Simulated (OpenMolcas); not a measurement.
# Rh⁵⁺ among point charges: CASSCF and CASPT2 levels and susceptibility, part 2 of 2

How does a field of 6 point charges split the states of Rh⁵⁺, and what χT follows?

OpenMolcas 26.06; ANO-RCC-VDZP, DKH2, active space 4 electrons in 5 orbitals (4d), orbitals: per spin and parity. Surroundings: 6 point charges of -0.8 e arranged as a trigonal prism (D3h), 1.84 Å from the ion, with a polar angle of 57.4° against the regular 49.1°. The steps go on from the part before.

## (7) CASPT2: IPEA 0.25, imaginary shift 0.1 (closed shells correlated: 4s 4p)

Input file a.inp:

```
>>> COPY JOB001 $Project.JobIph
&CASPT2
Multistate=5 1 2 3 4 5
NoMult
Frozen=14
IPEA=0.25
Imaginary=0.1
MaxIter=60
WThr=0.0 0.3 0.05
PrWF=0.5
NoMix
>>> COPY JOB002 $Project.JobIph
&CASPT2
Multistate=45 1 2 3 4 5 6 7 8 9 10 11 12 13 14 15 16 17 18 19 20 21 22
23 24 25 26 27 28 29 30 31 32 33 34 35 36 37 38 39 40 41 42 43 44 45
NoMult
Frozen=14
IPEA=0.25
Imaginary=0.1
MaxIter=60
WThr=0.0 0.3 0.05
PrWF=0.5
NoMix
>>> COPY JOB003 $Project.JobIph
&CASPT2
Multistate=50 1 2 3 4 5 6 7 8 9 10 11 12 13 14 15 16 17 18 19 20 21 22
23 24 25 26 27 28 29 30 31 32 33 34 35 36 37 38 39 40 41 42 43 44 45 46
47 48 49 50
NoMult
Frozen=14
IPEA=0.25
Imaginary=0.1
MaxIter=60
WThr=0.0 0.3 0.05
PrWF=0.5
NoMix
```

Log:

```text
Orbital specifications:
      -----------------------

      Symmetry species                           1
                                                 a
      Frozen orbitals                           14
      Inactive orbitals                          4
      Active orbitals                            5
      Secondary orbitals                        20
      Deleted orbitals                           0
      Number of basis functions                 43
Type of calculation                        SS-CASPT2
      Fock operator                              state-specific
      IPEA shift                                 0.25
      Real shift                                 0.00
      Imaginary shift                            0.10
      The input orbitals will be transformed to quasi-canonical
Reference energy:       -4781.5408966763
      E2 (Non-variational):      -0.2128697213
      Shift correction:          -0.0000804683
      E2 (Variational):          -0.2129501895
      Total energy:           -4781.7538468658
      Residual norm:              0.0000000381
      Reference weight:           0.96130
      Contributions to the CASPT2 correlation energy
      Active & Virtual Only:         -0.0289739900
      One Inactive Excited:          -0.1068541319
      Two Inactive Excited:          -0.0770415994
Reference energy:       -4781.5408966752
      E2 (Non-variational):      -0.2119983155
      Shift correction:          -0.0000791562
      E2 (Variational):          -0.2120774717
      Total energy:           -4781.7529741469
      Residual norm:              0.0000000366
      Reference weight:           0.96166
      Contributions to the CASPT2 correlation energy
      Active & Virtual Only:         -0.0286114806
      One Inactive Excited:          -0.1063791005
      Two Inactive Excited:          -0.0770077345
::    CASPT2 Root  1     Total energy:  -4781.75384687
::    CASPT2 Root  2     Total energy:  -4781.75297415
::    CASPT2 Root  3     Total energy:  -4781.75216621
::    CASPT2 Root  4     Total energy:  -4781.75216647
::    CASPT2 Root  5     Total energy:  -4781.74133949
Orbital specifications:
      -----------------------

      Symmetry species                           1
                                                 a
      Frozen orbitals                           14
      Inactive orbitals                          4
      Active orbitals                            5
      Secondary orbitals                        20
      Deleted orbitals                           0
      Number of basis functions                 43
Type of calculation                        SS-CASPT2
      Fock operator                              state-specific
      IPEA shift                                 0.25
      Real shift                                 0.00
      Imaginary shift                            0.10
      The input orbitals will be transformed to quasi-canonical
Reference energy:       -4781.4489933871
      E2 (Non-variational):      -0.2135613221
      Shift correction:          -0.0000802953
      E2 (Variational):          -0.2136416174
      Total energy:           -4781.6626350045
      Residual norm:              0.0000006625
      Reference weight:           0.96143
      Contributions to the CASPT2 correlation energy
      Active & Virtual Only:         -0.0266454653
      One Inactive Excited:          -0.1123006030
      Two Inactive Excited:          -0.0746152537
Reference energy:       -4781.4460755772
      E2 (Non-variational):      -0.2151978131
      Shift correction:          -0.0000831882
      E2 (Variational):          -0.2152810013
      Total energy:           -4781.6613565785
      Residual norm:              0.0000007860
      Reference weight:           0.96064
      Contributions to the CASPT2 correlation energy
      Active & Virtual Only:         -0.0261987801
      One Inactive Excited:          -0.1155659285
      Two Inactive Excited:          -0.0734331045
::    CASPT2 Root  1     Total energy:  -4781.66263500
::    CASPT2 Root  2     Total energy:  -4781.66135658
::    CASPT2 Root  3     Total energy:  -4781.66135936
::    CASPT2 Root  4     Total energy:  -4781.65919908
::    CASPT2 Root  5     Total energy:  -4781.65919782
::    CASPT2 Root  6     Total energy:  -4781.66001148
::    CASPT2 Root  7     Total energy:  -4781.65999355
::    CASPT2 Root  8     Total energy:  -4781.65723827
::    CASPT2 Root  9     Total energy:  -4781.65728570
::    CASPT2 Root 10     Total energy:  -4781.65426645
::    CASPT2 Root 11     Total energy:  -4781.65435551
::    CASPT2 Root 12     Total energy:  -4781.65553282
::    CASPT2 Root 13     Total energy:  -4781.65384075
::    CASPT2 Root 14     Total energy:  -4781.65383948
::    CASPT2 Root 15     Total energy:  -4781.64889456
::    CASPT2 Root 16     Total energy:  -4781.64889464
::    CASPT2 Root 17     Total energy:  -4781.64606920
::    CASPT2 Root 18     Total energy:  -4781.64608457
::    CASPT2 Root 19     Total energy:  -4781.64661092
::    CASPT2 Root 20     Total energy:  -4781.64666218
::    CASPT2 Root 21     Total energy:  -4781.64657396
::    CASPT2 Root 22     Total energy:  -4781.64283252
::    CASPT2 Root 23     Total energy:  -4781.64280542
::    CASPT2 Root 24     Total energy:  -4781.64117156
::    CASPT2 Root 25     Total energy:  -4781.64125913
::    CASPT2 Root 26     Total energy:  -4781.63630170
::    CASPT2 Root 27     Total energy:  -4781.63561285
::    CASPT2 Root 28     Total energy:  -4781.63573946
::    CASPT2 Root 29     Total energy:  -4781.63488130
::    CASPT2 Root 30     Total energy:  -4781.63488124
Orbital specifications:
      -----------------------

      Symmetry species                           1
                                                 a
      Frozen orbitals                           14
      Inactive orbitals                          4
      Active orbitals                            5
      Secondary orbitals                        20
      Deleted orbitals                           0
      Number of basis functions                 43
Type of calculation                        SS-CASPT2
      Fock operator                              state-specific
      IPEA shift                                 0.25
      Real shift                                 0.00
      Imaginary shift                            0.10
      The input orbitals will be transformed to quasi-canonical
Reference energy:       -4781.4017377044
      E2 (Non-variational):      -0.2153931965
      Shift correction:          -0.0000797690
      E2 (Variational):          -0.2154729655
      Total energy:           -4781.6172106699
      Residual norm:              0.0000003959
      Reference weight:           0.96127
      Contributions to the CASPT2 correlation energy
      Active & Virtual Only:         -0.0249710678
      One Inactive Excited:          -0.1177109016
      Two Inactive Excited:          -0.0727112271
Reference energy:       -4781.4017377044
      E2 (Non-variational):      -0.2153614803
      Shift correction:          -0.0000797363
      E2 (Variational):          -0.2154412165
      Total energy:           -4781.6171789209
      Residual norm:              0.0000003955
      Reference weight:           0.96128
      Contributions to the CASPT2 correlation energy
      Active & Virtual Only:         -0.0249703013
      One Inactive Excited:          -0.1176913237
      Two Inactive Excited:          -0.0726998553
::    CASPT2 Root  1     Total energy:  -4781.61721067
::    CASPT2 Root  2     Total energy:  -4781.61717892
::    CASPT2 Root  3     Total energy:  -4781.61507361
::    CASPT2 Root  4     Total energy:  -4781.61505787
::    CASPT2 Root  5     Total energy:  -4781.61837170
::    CASPT2 Root  6     Total energy:  -4781.61550186
::    CASPT2 Root  7     Total energy:  -4781.61561207
::    CASPT2 Root  8     Total energy:  -4781.61291591
::    CASPT2 Root  9     Total energy:  -4781.61291776
::    CASPT2 Root 10     Total energy:  -4781.61128150
::    CASPT2 Root 11     Total energy:  -4781.61132913
::    CASPT2 Root 12     Total energy:  -4781.61231712
::    CASPT2 Root 13     Total energy:  -4781.61221882
::    CASPT2 Root 14     Total energy:  -4781.60096834
::    CASPT2 Root 15     Total energy:  -4781.60137136
::    CASPT2 Root 16     Total energy:  -4781.60668519
::    CASPT2 Root 17     Total energy:  -4781.60836546
::    CASPT2 Root 18     Total energy:  -4781.60836423
::    CASPT2 Root 19     Total energy:  -4781.60738631
::    CASPT2 Root 20     Total energy:  -4781.60724742
::    CASPT2 Root 21     Total energy:  -4781.60398884
::    CASPT2 Root 22     Total energy:  -4781.60395911
::    CASPT2 Root 23     Total energy:  -4781.59657062
::    CASPT2 Root 24     Total energy:  -4781.58202937
::    CASPT2 Root 25     Total energy:  -4781.58202951
::    CASPT2 Root 26     Total energy:  -4781.57407884
::    CASPT2 Root 27     Total energy:  -4781.57414970
::    CASPT2 Root 28     Total energy:  -4781.57097738
::    CASPT2 Root 29     Total energy:  -4781.55819873
::    CASPT2 Root 30     Total energy:  -4781.55595466
```

This run: 11 s of run time, 1 thread, shared host.

SS-CASPT2: lowest energy less the reference's lowest, -0.2125 hartree; reference weights 0.950 to 0.962.

States without spin-orbit coupling:

| state | degeneracy | E (cm-1) | free-ion L (%) |
| --- | --- | --- | --- |
| 5E | 2 | 0 | D (100) |
| 5E | 2 | 273 | D (100) |
| 5A1 | 1 | 2649 | D (100) |
| 3A2 | 1 | 19923 | H (85) |
| 3E | 2 | 20203 | H (95) |
| 3A2 | 1 | 20499 | H (71) |
| 3A1 | 1 | 20503 | H (71) |
| 3E | 2 | 20677 | H (100) |
| 3E | 2 | 21102 | H (97) |
| 3A2 | 1 | 21482 | P (45) |
| 3E | 2 | 21750 | H (94) |
| 3E | 2 | 21853 | P (76) |
| 3E | 2 | 22939 | F (81) |
| 3E | 2 | 23434 | F (94) |
| 3A2 | 1 | 23448 | F (53) |
| 3A1 | 1 | 23555 | F (53) |
| 3A2 | 1 | 23559 | F (53) |
| 3A1 | 1 | 24269 | G (76) |
| 3A2 | 1 | 24275 | G (76) |
| 3E | 2 | 24624 | G (97) |
| 3A1 | 1 | 25702 | G (97) |
| 3E | 2 | 25840 | G (94) |
| 3E | 2 | 26014 | G (84) |
| 1A1 | 1 | 29638 | I (55) |

With spin-orbit coupling:

```json
{"E (cm-1)": "0", "Degeneracy": "1", "Label": "A1", "2S+1": "5", "g": ""}
{"E (cm-1)": "370", "Degeneracy": "1", "Label": "A2", "2S+1": "5", "g": ""}
{"E (cm-1)": "870", "Degeneracy": "2", "Label": "E", "2S+1": "5", "g": "0.00 0.00 1.54"}
{"E (cm-1)": "1810", "Degeneracy": "2", "Label": "E", "2S+1": "5", "g": "0.00 0.00 4.76"}
{"E (cm-1)": "1880", "Degeneracy": "2", "Label": "E", "2S+1": "5", "g": "0.00 0.00 4.96"}
{"E (cm-1)": "2130", "Degeneracy": "1", "Label": "A1", "2S+1": "5", "g": ""}
{"E (cm-1)": "2950", "Degeneracy": "2", "Label": "", "2S+1": "5", "g": "0.00 0.00 8.80"}
{"E (cm-1)": "3050", "Degeneracy": "1", "Label": "A2", "2S+1": "5", "g": ""}
{"E (cm-1)": "3320", "Degeneracy": "2", "Label": "E", "2S+1": "5", "g": "0.00 0.00 1.89"}
{"E (cm-1)": "3810", "Degeneracy": "2", "Label": "E", "2S+1": "5", "g": "0.00 0.00 5.43"}
{"E (cm-1)": "4350", "Degeneracy": "2", "Label": "E", "2S+1": "5", "g": "0.00 0.00 11.96"}
{"E (cm-1)": "4500", "Degeneracy": "2", "Label": "", "2S+1": "5", "g": "0.00 0.00 9.16"}
{"E (cm-1)": "5840", "Degeneracy": "2", "Label": "E", "2S+1": "5", "g": "0.00 0.00 7.57"}
{"E (cm-1)": "6090", "Degeneracy": "2", "Label": "E", "2S+1": "5", "g": "0.00 0.00 3.78"}
{"E (cm-1)": "6160", "Degeneracy": "1", "Label": "A1", "2S+1": "5", "g": ""}
{"E (cm-1)": "19200", "Degeneracy": "1", "Label": "A1", "2S+1": "3", "g": ""}
{"E (cm-1)": "21020", "Degeneracy": "2", "Label": "E", "2S+1": "3", "g": "0.00 0.00 2.73"}
{"E (cm-1)": "21030", "Degeneracy": "2", "Label": "E", "2S+1": "3", "g": "0.00 0.00 2.02"}
{"E (cm-1)": "21320", "Degeneracy": "1", "Label": "A1", "2S+1": "3", "g": ""}
{"E (cm-1)": "21450", "Degeneracy": "2", "Label": "E", "2S+1": "3", "g": "0.00 0.00 6.74"}
{"E (cm-1)": "22010", "Degeneracy": "1", "Label": "A2", "2S+1": "3", "g": ""}
{"E (cm-1)": "22010", "Degeneracy": "1", "Label": "A1", "2S+1": "3", "g": ""}
{"E (cm-1)": "22220", "Degeneracy": "2", "Label": "E", "2S+1": "3", "g": "0.00 0.00 2.80"}
{"E (cm-1)": "22240", "Degeneracy": "1", "Label": "A2", "2S+1": "3", "g": ""}
```

Powder χT (cm³ K/mol): 0.00 at 2 K, 0.01 at 5 K, 0.02 at 10 K, 0.04 at 20 K, 0.10 at 50 K, 0.21 at 100 K, 0.31 at 150 K, 0.40 at 200 K, 0.48 at 250 K, 0.56 at 300 K.

## (8) The methods side by side

A. CASSCF
B. SS-CASPT2, IPEA 0.25, imaginary shift 0.1 (closed shells correlated: 4s 4p)

| method | ground state | first state of that spin (cm-1) | first gap with spin-orbit (cm-1) | χT at 300 K |
| --- | --- | --- | --- | --- |
| A | 5E | 5E 198.8 | 360.7 | 0.58 |
| B | 5E | 5E 273.1 | 374.8 | 0.56 |

## (9) Summary of results

What follows sums up all 2 parts.

```
                                            quantity                                                                        value
                                              method  SS-CASPT2, IPEA 0.25, imaginary shift 0.1 (closed shells correlated: 4s 4p)
                              spin-free ground state                                               5E, 2-fold in its orbital part
first state of the same spin within the active space                                                               5E at 273 cm⁻¹
                                        lowest level                                                                    1-fold A1
                                          next level                                                                   374.8 cm⁻¹
                                         χT at 300 K                                                               0.56 cm³ K/mol
                           effective moment at 300 K                                                                      2.11 μB
```

Cost by method:

| method | time of its own steps | time with the reference |
| --- | --- | --- |
| A. CASSCF | 36 s | 36 s |
| B. SS-CASPT2, IPEA 0.25, imaginary shift 0.1, +4s 4p | 11 s | 48 s |

Times are of one thread on a shared host.

The spin-free ground state (5E) comes to 100 % from free-ion D terms and keeps the highest spin of the shell. χT at 300 K is 0.56, against 3.01 cm³ K/mol for the spin alone, so spin-orbit coupling lowers it. An active space of the d shell alone favours high spin; real ions in strong fields can be low spin. CASPT2 does not keep the components of a term degenerate, and the means are used. The field of point charges can differ much from that of real complexes. With metal d orbitals alone active, the gaps between spin states are rough; where two lie within a few thousand cm-1, their order is open. Point charges carry no covalency, so the field is a model and not that of real ligands.

Time and hardware: of two timed runs behind this, the shorter took 11 s of wall time and the longer 36 s, on one thread (processor not recorded).
